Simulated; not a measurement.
# Tl2TeCl6: a trial structure relaxed, part 3 of 3

Where does Tl2TeCl6 go from the start given, structure listed in a database for this formula (Fm-3m, No. 225)?

DFT PBE, scalar-relativistic, plane waves, PAW. Earlier steps stand in the parts before.

**4. Changing settings: preconditioner local_kerker**

input.yaml reads:

```yaml
crystal:
  lattice:
    - [0.0, 5.1983398764, 5.1983398764]
    - [5.1983398764, 0.0, 5.1983398764]
    - [5.1983398764, 5.1983398764, 0.0]
  atoms:
    - { symbol: Tl, position: [0.25, 0.25, 0.25] }
    - { symbol: Tl, position: [0.75, 0.75, 0.75] }
    - { symbol: Te, position: [0.0, 0.0, 0.0] }
    - { symbol: Cl, position: [0.7533583503, 0.2466416497, 0.7533583503] }
    - { symbol: Cl, position: [0.2466416497, 0.2466416497, 0.7533583503] }
    - { symbol: Cl, position: [0.7533583503, 0.7533583503, 0.2466416497] }
    - { symbol: Cl, position: [0.2466416497, 0.7533583503, 0.2466416497] }
    - { symbol: Cl, position: [0.2466416497, 0.7533583503, 0.7533583503] }
    - { symbol: Cl, position: [0.7533583503, 0.2466416497, 0.2466416497] }
basis:
  ecutwfc: 420
kpoints:
  mp_grid: { grid: [6, 6, 6] }
hamiltonian:
  xc: pbe
scf:
  occupations: { method: gaussian, width: 0.02 }
  mixing: { preconditioner: local_kerker }
output:
  forces: true
  eigenvalues: true
  stress: true
```

Run with:

```sh
$ dft run input.yaml --threads 1 --pin off --max-ram 2560MiB --backend cpu --events-out ev --progress --plain --runs-dir out
```

Output, shortened:

```text
Warning: RAYON_NUM_THREADS=1 ignored (pool sized by the plan → 1); use --threads N
[...]
Pseudopotentials: kind: paw
Pseudopotential: Tl, paw, valence charge 13, recommended cutoff 420 eV (normal), Tl.paw
Pseudopotential: Te, paw, valence charge 16, recommended cutoff 420 eV (normal), Te.paw
Pseudopotential: Cl, paw, valence charge 7, recommended cutoff 420 eV (normal), Cl.paw
Functional definition: PBE
[...]
Crystal: 9 atoms, lattice volume = 280.947 Å³
[...]
  atom   5  Cl    -0.00000000     0.00000000     0.00107371
  atom   6  Cl    -0.00000000    -0.00000000    -0.00107371
  atom   7  Cl     0.00000000     0.00107371    -0.00000000
  atom   8  Cl    -0.00107371     0.00000000     0.00000000
[...]
--- Stress (GPa, compression-positive) ---
       -0.001406       0.000000       0.000000
        0.000000      -0.001406      -0.000000
        0.000000      -0.000000      -0.001406
  P = ⅓ Tr σ = -0.0014 GPa (-0.014 kbar)
--- Band table (eV; the first three rows and the last of 16) ---
[...]
```

Wall time 18 s (1 thread of Arm Neoverse V1, shared host); peak memory 0.55 GiB.

| run | ending | energy change | pressure (GPa) | gap (eV) | force (eV/Å) | cycles | time |
| --- | --- | --- | --- | --- | --- | --- | --- |
| step 3 | converged | 0 | 0.0 | 2.57 | 0.00 | - | 91 s |
| variant | converged | 0.0 meV/atom | 0.0 | 2.57 | 0.00 | 6 | 18 s |

With the changed mixing the energy agrees within 0.5 meV/atom.

**5. Second relaxation, mesh chosen anew**

input.yaml reads:

```yaml
crystal:
  lattice:
    - [0.0, 5.1983398764, 5.1983398764]
    - [5.1983398764, 0.0, 5.1983398764]
    - [5.1983398764, 5.1983398764, 0.0]
  atoms:
    - { symbol: Tl, position: [0.25, 0.25, 0.25] }
    - { symbol: Tl, position: [0.75, 0.75, 0.75] }
    - { symbol: Te, position: [0.0, 0.0, 0.0] }
    - { symbol: Cl, position: [0.7533583503, 0.2466416497, 0.7533583503] }
    - { symbol: Cl, position: [0.2466416497, 0.2466416497, 0.7533583503] }
    - { symbol: Cl, position: [0.7533583503, 0.7533583503, 0.2466416497] }
    - { symbol: Cl, position: [0.2466416497, 0.7533583503, 0.2466416497] }
    - { symbol: Cl, position: [0.2466416497, 0.7533583503, 0.7533583503] }
    - { symbol: Cl, position: [0.7533583503, 0.2466416497, 0.2466416497] }
basis:
  ecutwfc: 420
kpoints:
  mp_grid: { grid: [4, 4, 4] }
hamiltonian:
  xc: pbe
scf:
  occupations: { method: gaussian, width: 0.02 }
output:
  forces: true
  stress: true
  eigenvalues: true
relax:
  adjacent_minimum: "off"
  f_tol: 0.01
  max_steps: 80
  cell: { stress_tol: 0.05 }
```

Run with:

```sh
$ dft run input.yaml --threads 1 --pin off --max-ram 2560MiB --backend cpu --events-out ev --progress --plain --runs-dir out
```

Output, shortened:

```text
Warning: RAYON_NUM_THREADS=1 ignored (pool sized by the plan → 1); use --threads N
[...]
Pseudopotentials: kind: paw
Pseudopotential: Tl, paw, valence charge 13, recommended cutoff 420 eV (normal), Tl.paw
Pseudopotential: Te, paw, valence charge 16, recommended cutoff 420 eV (normal), Te.paw
Pseudopotential: Cl, paw, valence charge 7, recommended cutoff 420 eV (normal), Cl.paw
Functional definition: PBE
[...]
Crystal: 9 atoms, lattice volume = 280.947 Å³
[...]
    - { symbol: Te, position: [0.0, 0.0, 0.0] }
    - { symbol: Cl, position: [0.7533583503, 0.24664164970000002, 0.7533583503000001] }
    - { symbol: Cl, position: [0.24664164970000002, 0.24664164970000002, 0.7533583503] }
    - { symbol: Cl, position: [0.7533583503, 0.7533583503, 0.24664164970000002] }
    - { symbol: Cl, position: [0.24664164970000002, 0.7533583503, 0.24664164970000002] }
    - { symbol: Cl, position: [0.24664164970000002, 0.7533583503, 0.7533583503000001] }
    - { symbol: Cl, position: [0.7533583503, 0.24664164970000002, 0.24664164970000002] }
```

It took 21 s on 1 thread of Arm Neoverse V1, shared host; peak memory 0.52 GiB.

Relaxation path:

```
step  energy from step 1 (eV/cell)  largest force component (eV/Å)  pressure (GPa)  volume (Å³)
   1                        0.0000                          0.0010            0.00       280.95
   2                        0.0000                          0.0010            0.00       280.95
```

Step 1 is the start. Step 2 repeats the geometry before it on a plane-wave basis chosen anew for that cell, so its energy need not be comparable with the rows above.

Lengths and angles in the start's conventional setting:

|  | before | after | change |
| --- | --- | --- | --- |
| a (Å) | 10.397 | 10.397 | 0.0 % |
| b (Å) | 10.397 | 10.397 | 0.0 % |
| c (Å) | 10.397 | 10.397 | 0.0 % |
| volume (Å³/atom) | 31.22 | 31.22 | 0.0 % |
| shortest distance (Å) | 2.564 | 2.564 | 0.0 % |
| space group (0.01 Å) | Fm-3m | Fm-3m | same |

Forces and stress were held to the start's 48 operations: a distortion of lower symmetry was not tested.

**6. Results**

This closing draws on all 3 parts. Changes of volume or cell count from the first structure of part 1.

Formation energies count from the elements, computed with the same settings in runs not shown here.

```
                          quantity                                                                         value
               cell (conventional)  a = 10.397 Å, b = 10.397 Å, c = 10.397 Å, α = 90.00°, β = 90.00°, γ = 90.00°
                       space group                                                               Fm-3m (No. 225)
                            volume                                                                 31.22 Å³/atom
                   gap on the mesh                                                                       2.57 eV
formation energy from the elements                                                                -0.860 eV/atom
```

**Reading.** The space group stayed Fm-3m, and from the first guess the volume went from 28.90 to 31.22 Å³/atom. With -0.86 eV/atom it lies under the elements, which doesn't yet make it stable against other compounds of them. Spin-orbit coupling is left out, which matters for the bands of Te, Tl.

The gaps are Kohn-Sham values of a semilocal functional, not quasiparticle or optical gaps. Such gaps usually fall short of the measured ones; spin-orbit coupling, left out here, narrows gaps with Te, Tl, so the two errors partly cancel.
